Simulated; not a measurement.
**C5H5Li: a spread of methods and bases**

How do the results and run time of C5H5Li respond when the settings are drawn wide?

Computed with an electronic-structure code, Gaussian basis. Level: the settings change from run to run.

2 further runs of the same task are left out: 2 that didn't finish.

**1. The relaxed structure**

The geometry comes from an earlier relaxation with PBE0-D4 in a triple-zeta def2 set; it is a stationary point, not always the lowest conformer.

SMILES `[C@H]12[C@@H]3[C@@H]4[C@@H]5[C@H]1[Li]2345`, 11 atoms, charge 0, spin multiplicity 1.

Atoms are counted from 1 here; the program's logs count them from 0.

Bond lengths: C1–C2 1.412 Å, C1–C5 1.412 Å, C1–Li6 2.087 Å, C1–H7 1.081 Å, C2–C3 1.412 Å, C2–Li6 2.087 Å, C2–H8 1.081 Å, C3–C4 1.412 Å, C3–Li6 2.087 Å, C3–H9 1.081 Å, C4–C5 1.412 Å, C4–Li6 2.087 Å, C4–H10 1.081 Å, C5–Li6 2.087 Å, C5–H11 1.081 Å. Angles: C2–C1–C5 108.0°, C2–C1–Li6 70.2°, C2–C1–H7 126.0°, C5–C1–Li6 70.2°, C5–C1–H7 126.0°, Li6–C1–H7 126.2°, C1–C2–C3 108.0°, C1–C2–Li6 70.2°, C1–C2–H8 126.0°, C3–C2–Li6 70.2°, C3–C2–H8 126.0°, Li6–C2–H8 126.2°, C2–C3–C4 108.0°, C2–C3–Li6 70.2°, C2–C3–H9 126.0°, C4–C3–Li6 70.2°, C4–C3–H9 126.0°, Li6–C3–H9 126.2° and more.

As a file:

```xyz
11
charge 0, multiplicity 1
C    -0.8036   -0.8247   -0.3726
C    -0.2930   -0.7052    0.9388
C     0.4563    0.4898    1.0082
C     0.4089    1.1090   -0.2603
C    -0.3697    0.2965   -1.1135
Li    1.2821   -0.7790   -0.4277
H    -1.4347   -1.6227   -0.7386
H    -0.4645   -1.3958    1.7529
H     0.9590    0.8744    1.8849
H     0.8691    2.0508   -0.5254
H    -0.6099    0.5070   -2.1466
```

**2. r2SCANh/cc-pVTZ-DK**

This run has D4 dispersion.

File in.yaml:

```yaml
crystal:
  periodic: [false, false, false]
  atoms:
    - {symbol: C, position_ang: [-0.803631, -0.824679, -0.372559]}
    - {symbol: C, position_ang: [-0.293022, -0.705204, 0.938771]}
    - {symbol: C, position_ang: [0.456328, 0.489788, 1.008193]}
    - {symbol: C, position_ang: [0.408929, 1.108955, -0.260301]}
    - {symbol: C, position_ang: [-0.369674, 0.296484, -1.113543]}
    - {symbol: Li, position_ang: [1.282052, -0.779008, -0.427747]}
    - {symbol: H, position_ang: [-1.434657, -1.622745, -0.738583]}
    - {symbol: H, position_ang: [-0.464526, -1.395786, 1.752934]}
    - {symbol: H, position_ang: [0.959004, 0.874362, 1.884874]}
    - {symbol: H, position_ang: [0.869099, 2.050790, -0.525438]}
    - {symbol: H, position_ang: [-0.609882, 0.507044, -2.146613]}
basis:
  gaussian: {orbitals: cc-pVTZ-DK}
hamiltonian: {xc: {name: r2SCANh}, dispersion: d4}
output: {forces: true}
```

Run with:

```bash
> dft run in.yaml --threads 2 --pin off --events-out ev --progress --plain --max-ram 32768MiB --backend cpu
```

The log of the run, shortened:

```text
Functional definition: r2SCANh
  name "r2SCANh"
  cite "Bursch, Neugebauer, Ehlert & Grimme, J. Chem. Phys. 156, 134105 (2022) doi:10.1063/5.0086040"
  cite "Furness, Kaplan, Ning, Perdew & Sun, J. Phys. Chem. Lett. 11, 8208 (2020) doi:10.1021/acs.jpclett.0c02405"
  cite "Furness, Kaplan, Ning, Perdew & Sun, J. Phys. Chem. Lett. 11, 9248 (2020) doi:10.1021/acs.jpclett.0c03077"
  parent r2scan
[...]
1253 factors; their error is unknown
[...]
mean field -5472.08288328 eV, -201.0953368496 hartree, gradient 8.6e-6 eV, S^2 0.000000; 0 other end points of the search recorded, 0 dependent functions left out
[...]
reference -5472.08290017 eV, -201.0953374703 hartree; 19, 19 occupied and 231, 231 virtual orbitals, 1253 factors
Total energy: -5472.13650149 eV, -201.0973072825 hartree
Relativity: scalar
Atom 0 at    -0.803631    -0.824679    -0.372559 Å, force    -0.074852    -0.090043    -0.039024 eV/Å
Atom 1 at    -0.293022    -0.705204     0.938771 Å, force    -0.026042    -0.079460     0.096741 eV/Å
Atom 2 at     0.456328     0.489788     1.008193 Å, force     0.054273     0.048710     0.103661 eV/Å
Atom 3 at     0.408929     1.108955    -0.260301 Å, force     0.050397     0.110824    -0.027867 eV/Å
Atom 4 at    -0.369674     0.296484    -1.113543 Å, force    -0.032572     0.027136    -0.123431 eV/Å
Atom 5 at     1.282052    -0.779008    -0.427747 Å, force     0.050506    -0.031221    -0.018294 eV/Å
Atom 6 at    -1.434657    -1.622745    -0.738583 Å, force     0.042882     0.064043     0.029914 eV/Å
Atom 7 at    -0.464526    -1.395786     1.752934 Å, force     0.007346     0.056834    -0.061588 eV/Å
Atom 8 at     0.959004     0.874362     1.884874 Å, force    -0.044057    -0.025411    -0.066551 eV/Å
Atom 9 at     0.869099     2.050790    -0.525438 Å, force    -0.040660    -0.068858     0.022818 eV/Å
Atom 10 at    -0.609882     0.507044    -2.146613 Å, force     0.012779    -0.012555     0.083620 eV/Å
Dipole moment:     0.662647    -0.402688    -0.221184 e Å
```

Wall time 14 s (2 threads, shared host); peak memory 0.75 GiB.

Largest force 0.131 eV/Å, dipole 3.87 D.

**3. HSE06/pcseg-2**

This run has charge -1, multiplicity 2, atoms shaken by 0.08 Å, density fitting with def2-universal-jkfit, D3(BJ) dispersion.

File in.yaml:

```yaml
crystal:
  periodic: [false, false, false]
  atoms:
    - {symbol: C, position_ang: [-0.774823, -0.801735, -0.235112]}
    - {symbol: C, position_ang: [-0.219497, -0.636312, 0.970231]}
    - {symbol: C, position_ang: [0.520702, 0.532326, 0.977276]}
    - {symbol: C, position_ang: [0.596775, 1.179810, -0.339355]}
    - {symbol: C, position_ang: [-0.453192, 0.248317, -1.132036]}
    - {symbol: Li, position_ang: [1.258234, -0.858250, -0.457717]}
    - {symbol: H, position_ang: [-1.546277, -1.700514, -0.800089]}
    - {symbol: H, position_ang: [-0.580453, -1.486015, 1.706842]}
    - {symbol: H, position_ang: [0.937379, 0.909364, 1.917449]}
    - {symbol: H, position_ang: [0.894300, 2.091996, -0.492393]}
    - {symbol: H, position_ang: [-0.666950, 0.612663, -2.122890]}
basis:
  gaussian: {orbitals: pcseg-2, fitting: {mean_field: def2-universal-jkfit}}
total_charge: -1
magnetization: {spin_polarized: true, initial_magnetization: 1}
hamiltonian: {xc: {name: HSE06}, dispersion: d3bj}
output: {forces: true}
```

Same command.

The log of the run:

```text
Functional definition: HSE06
  name "HSE06"
  cite "Heyd, Scuseria & Ernzerhof, J. Chem. Phys. 118, 8207 (2003) doi:10.1063/1.1564060"
  cite "Krukau, Vydrov, Izmaylov & Scuseria, J. Chem. Phys. 125, 224106 (2006) doi:10.1063/1.2404663"
  cite "Heyd & Scuseria, J. Chem. Phys. 120, 7274 (2004) doi:10.1063/1.1668634"
  cite "Ernzerhof & Perdew, J. Chem. Phys. 109, 3313 (1998) doi:10.1063/1.476928"
  cite "Perdew, Burke & Ernzerhof, Phys. Rev. Lett. 77, 3865 (1996) doi:10.1103/PhysRevLett.77.3865"
  parent pbe
  parameter a = 0.25
  parameter omega = 0.11/bohr
  # The whole range is PBE's own exchange, as in plane waves. The composition of these papers is wPBEh.
  exchange = pbe_x - a*pbe_x_sr(omega) + a*exact_x_sr(omega)
  correlation = pbe_c
516 factors; integrals over basis functions are off by at most 1.2e0 eV
516 factors; integrals over basis functions are off by at most 1.9e-7 eV
mean field evaluation 1: about -5449.7659 eV, gradient 4.6e1 eV
mean field evaluation 2: about -5326.0538 eV, gradient 1.3e2 eV
mean field evaluation 4: about -5462.9147 eV, gradient 1.2e1 eV
mean field evaluation 8: about -5463.7796 eV, gradient 3.3e-1 eV
mean field evaluation 16: about -5463.7729 eV, gradient 1.0e-3 eV
mean field -5463.77292213 eV, -200.7899514100 hartree, gradient 8.5e-5 eV, S^2 0.750313; 1 other end points of the search recorded, 0 dependent functions left out
the calculation of the forces begins
reference -5463.77299869 eV, -200.7899542234 hartree; 20, 19 occupied and 215, 216 virtual orbitals, 516 factors
Total energy: -5463.93112362 eV, -200.7957652075 hartree
Atom 0 at    -0.774823    -0.801735    -0.235112 Å, force    -4.382683    -1.486507    -7.318065 eV/Å
Atom 1 at    -0.219497    -0.636312     0.970231 Å, force    -1.332158    -2.870184     3.380819 eV/Å
Atom 2 at     0.520702     0.532326     0.977276 Å, force     1.230197     1.973160    -0.061060 eV/Å
Atom 3 at     0.596775     1.179810    -0.339355 Å, force    -5.752191    -9.107362     2.160007 eV/Å
Atom 4 at    -0.453192     0.248317    -1.132036 Å, force     3.606109     3.095988     2.453501 eV/Å
Atom 5 at     1.258234    -0.858250    -0.457717 Å, force     0.929120    -0.266755    -0.389916 eV/Å
Atom 6 at    -1.546277    -1.700514    -0.800089 Å, force     2.520588     2.478729     2.506372 eV/Å
Atom 7 at    -0.580453    -1.486015     1.706842 Å, force     1.598743     2.337320    -0.704556 eV/Å
Atom 8 at     0.937379     0.909364     1.917449 Å, force     0.266426    -0.034359    -0.530009 eV/Å
Atom 9 at     0.894300     2.091996    -0.492393 Å, force     1.779121     4.816757    -1.218799 eV/Å
Atom 10 at    -0.666950     0.612663    -2.122890 Å, force    -0.463271    -0.936787    -0.278295 eV/Å
Dipole moment:    -1.522348     1.146584     0.562691 e Å
```

Wall time 16 s (2 threads, shared host); peak memory 0.88 GiB.

Largest force 10.986 eV/Å, ⟨S²⟩ 0.750.

**4. wPBEh/STO-3G**

Options: high accuracy.

File in.yaml:

```yaml
crystal:
  periodic: [false, false, false]
  atoms:
    - {symbol: C, position_ang: [-0.803631, -0.824679, -0.372559]}
    - {symbol: C, position_ang: [-0.293022, -0.705204, 0.938771]}
    - {symbol: C, position_ang: [0.456328, 0.489788, 1.008193]}
    - {symbol: C, position_ang: [0.408929, 1.108955, -0.260301]}
    - {symbol: C, position_ang: [-0.369674, 0.296484, -1.113543]}
    - {symbol: Li, position_ang: [1.282052, -0.779008, -0.427747]}
    - {symbol: H, position_ang: [-1.434657, -1.622745, -0.738583]}
    - {symbol: H, position_ang: [-0.464526, -1.395786, 1.752934]}
    - {symbol: H, position_ang: [0.959004, 0.874362, 1.884874]}
    - {symbol: H, position_ang: [0.869099, 2.050790, -0.525438]}
    - {symbol: H, position_ang: [-0.609882, 0.507044, -2.146613]}
basis:
  gaussian: {orbitals: STO-3G}
hamiltonian: {xc: {name: wPBEh}}
accuracy: high
output: {forces: true}
```

Same command.

The log of the run, shortened:

```text
Functional definition: wPBEh
  name "wPBEh"
  cite "Heyd, Scuseria & Ernzerhof, J. Chem. Phys. 118, 8207 (2003) doi:10.1063/1.1564060"
  cite "Krukau, Vydrov, Izmaylov & Scuseria, J. Chem. Phys. 125, 224106 (2006) doi:10.1063/1.2404663"
  cite "Heyd & Scuseria, J. Chem. Phys. 120, 7274 (2004) doi:10.1063/1.1668634"
  cite "Ernzerhof & Perdew, J. Chem. Phys. 109, 3313 (1998) doi:10.1063/1.476928"
  cite "Perdew, Burke & Ernzerhof, Phys. Rev. Lett. 77, 3865 (1996) doi:10.1103/PhysRevLett.77.3865"
  parent pbe
[...]
813 factors; integrals over basis functions are off by at most 2.7e-9 eV
94 factors; integrals over basis functions are off by at most 1.3e-9 eV
[...]
mean field -5399.24746148 eV, -198.4186844681 hartree, gradient 8.6e-8 eV, S^2 0.000000; 0 other end points of the search recorded, 0 dependent functions left out
[...]
Atom 1 at    -0.293022    -0.705204     0.938771 Å, force     0.192605    -0.625614     0.415958 eV/Å
Atom 2 at     0.456328     0.489788     1.008193 Å, force     0.623610     0.062271     0.453857 eV/Å
Atom 3 at     0.408929     1.108955    -0.260301 Å, force     0.597667     0.411187    -0.265949 eV/Å
Atom 4 at    -0.369674     0.296484    -1.113543 Å, force     0.150541    -0.050866    -0.763226 eV/Å
Atom 5 at     1.282052    -0.779008    -0.427747 Å, force    -0.469469     0.284858     0.154894 eV/Å
Atom 6 at    -1.434657    -1.622745    -0.738583 Å, force    -0.456813    -0.216121    -0.088160 eV/Å
Atom 7 at    -0.464526    -1.395786     1.752934 Å, force    -0.265404    -0.169766     0.402956 eV/Å
Atom 8 at     0.959004     0.874362     1.884874 Å, force     0.016097     0.278902     0.428952 eV/Å
Atom 9 at     0.869099     2.050790    -0.525438 Å, force    -0.001338     0.510676    -0.045260 eV/Å
Atom 10 at    -0.609882     0.507044    -2.146613 Å, force    -0.293792     0.205628    -0.363111 eV/Å
Dipole moment:     0.267227    -0.162402    -0.089287 e Å
```

It took 4.8 s on 2 threads, shared host.

Largest force 0.780 eV/Å, dipole 1.56 D.

**5. B2GP-PLYP/def2-SVP**

Options: density fitting with def2-universal-jkfit, the search for lower states set to light.

in.yaml: that of step 4 with these lines changed.

```diff
@@ -15,5 +15,5 @@
 basis:
-  gaussian: {orbitals: STO-3G}
-hamiltonian: {xc: {name: wPBEh}}
-accuracy: high
+  gaussian: {orbitals: def2-SVP, fitting: {mean_field: def2-universal-jkfit}}
+hamiltonian: {xc: {name: B2GP-PLYP}}
+scf: {lower_state_search: light}
 output: {forces: true}
```

The command is unchanged.

The log of the run, shortened:

```text
Functional definition: B2GP-PLYP
  name "B2GP-PLYP"
  cite "Karton, Tarnopolsky, Lamère, Schatz & Martin, J. Phys. Chem. A 112, 12868 (2008) doi:10.1021/jp801805p"
  cite "Becke, Phys. Rev. A 38, 3098 (1988) doi:10.1103/PhysRevA.38.3098"
  cite "Lee, Yang & Parr, Phys. Rev. B 37, 785 (1988) doi:10.1103/PhysRevB.37.785"
[...]
516 factors; integrals over basis functions are off by at most 2.0e-1 eV
[...]
mean field -5452.10410686 eV, -200.3611303583 hartree, gradient 3.5e-6 eV, S^2 0.000000; 0 other end points of the search recorded, 0 dependent functions left out
5 core orbitals not correlated: weight in the atoms' cores, before any rotation towards them, 1.000 or more for the frozen orbitals, at most 0.000 for the correlated occupied ones
reference -5452.10422607 eV, -200.3611347391 hartree; 14, 14 occupied and 85, 85 virtual orbitals, 516 factors
[...]
Atom 1 at    -0.293022    -0.705204     0.938771 Å, force    -0.035582    -0.097627     0.122058 eV/Å
Atom 2 at     0.456328     0.489788     1.008193 Å, force     0.065226     0.063511     0.129662 eV/Å
Atom 3 at     0.408929     1.108955    -0.260301 Å, force     0.060154     0.140706    -0.032772 eV/Å
Atom 4 at    -0.369674     0.296484    -1.113543 Å, force    -0.044100     0.035849    -0.152974 eV/Å
Atom 5 at     1.282052    -0.779008    -0.427747 Å, force     0.103949    -0.063433    -0.036051 eV/Å
Atom 6 at    -1.434657    -1.622745    -0.738583 Å, force    -0.155333    -0.184796    -0.084162 eV/Å
Atom 7 at    -0.464526    -1.395786     1.752934 Å, force    -0.047245    -0.158314     0.193081 eV/Å
Atom 8 at     0.959004     0.874362     1.884874 Å, force     0.112003     0.095396     0.207711 eV/Å
Atom 9 at     0.869099     2.050790    -0.525438 Å, force     0.102131     0.226115    -0.059696 eV/Å
Atom 10 at    -0.609882     0.507044    -2.146613 Å, force    -0.063265     0.053816    -0.238630 eV/Å
Dipole moment:     0.670998    -0.407759    -0.223963 e Å
```

It took 7.5 s on 2 threads, shared host.

Largest force 0.256 eV/Å, dipole 3.92 D.

(Part 1 of 2 ends here.)
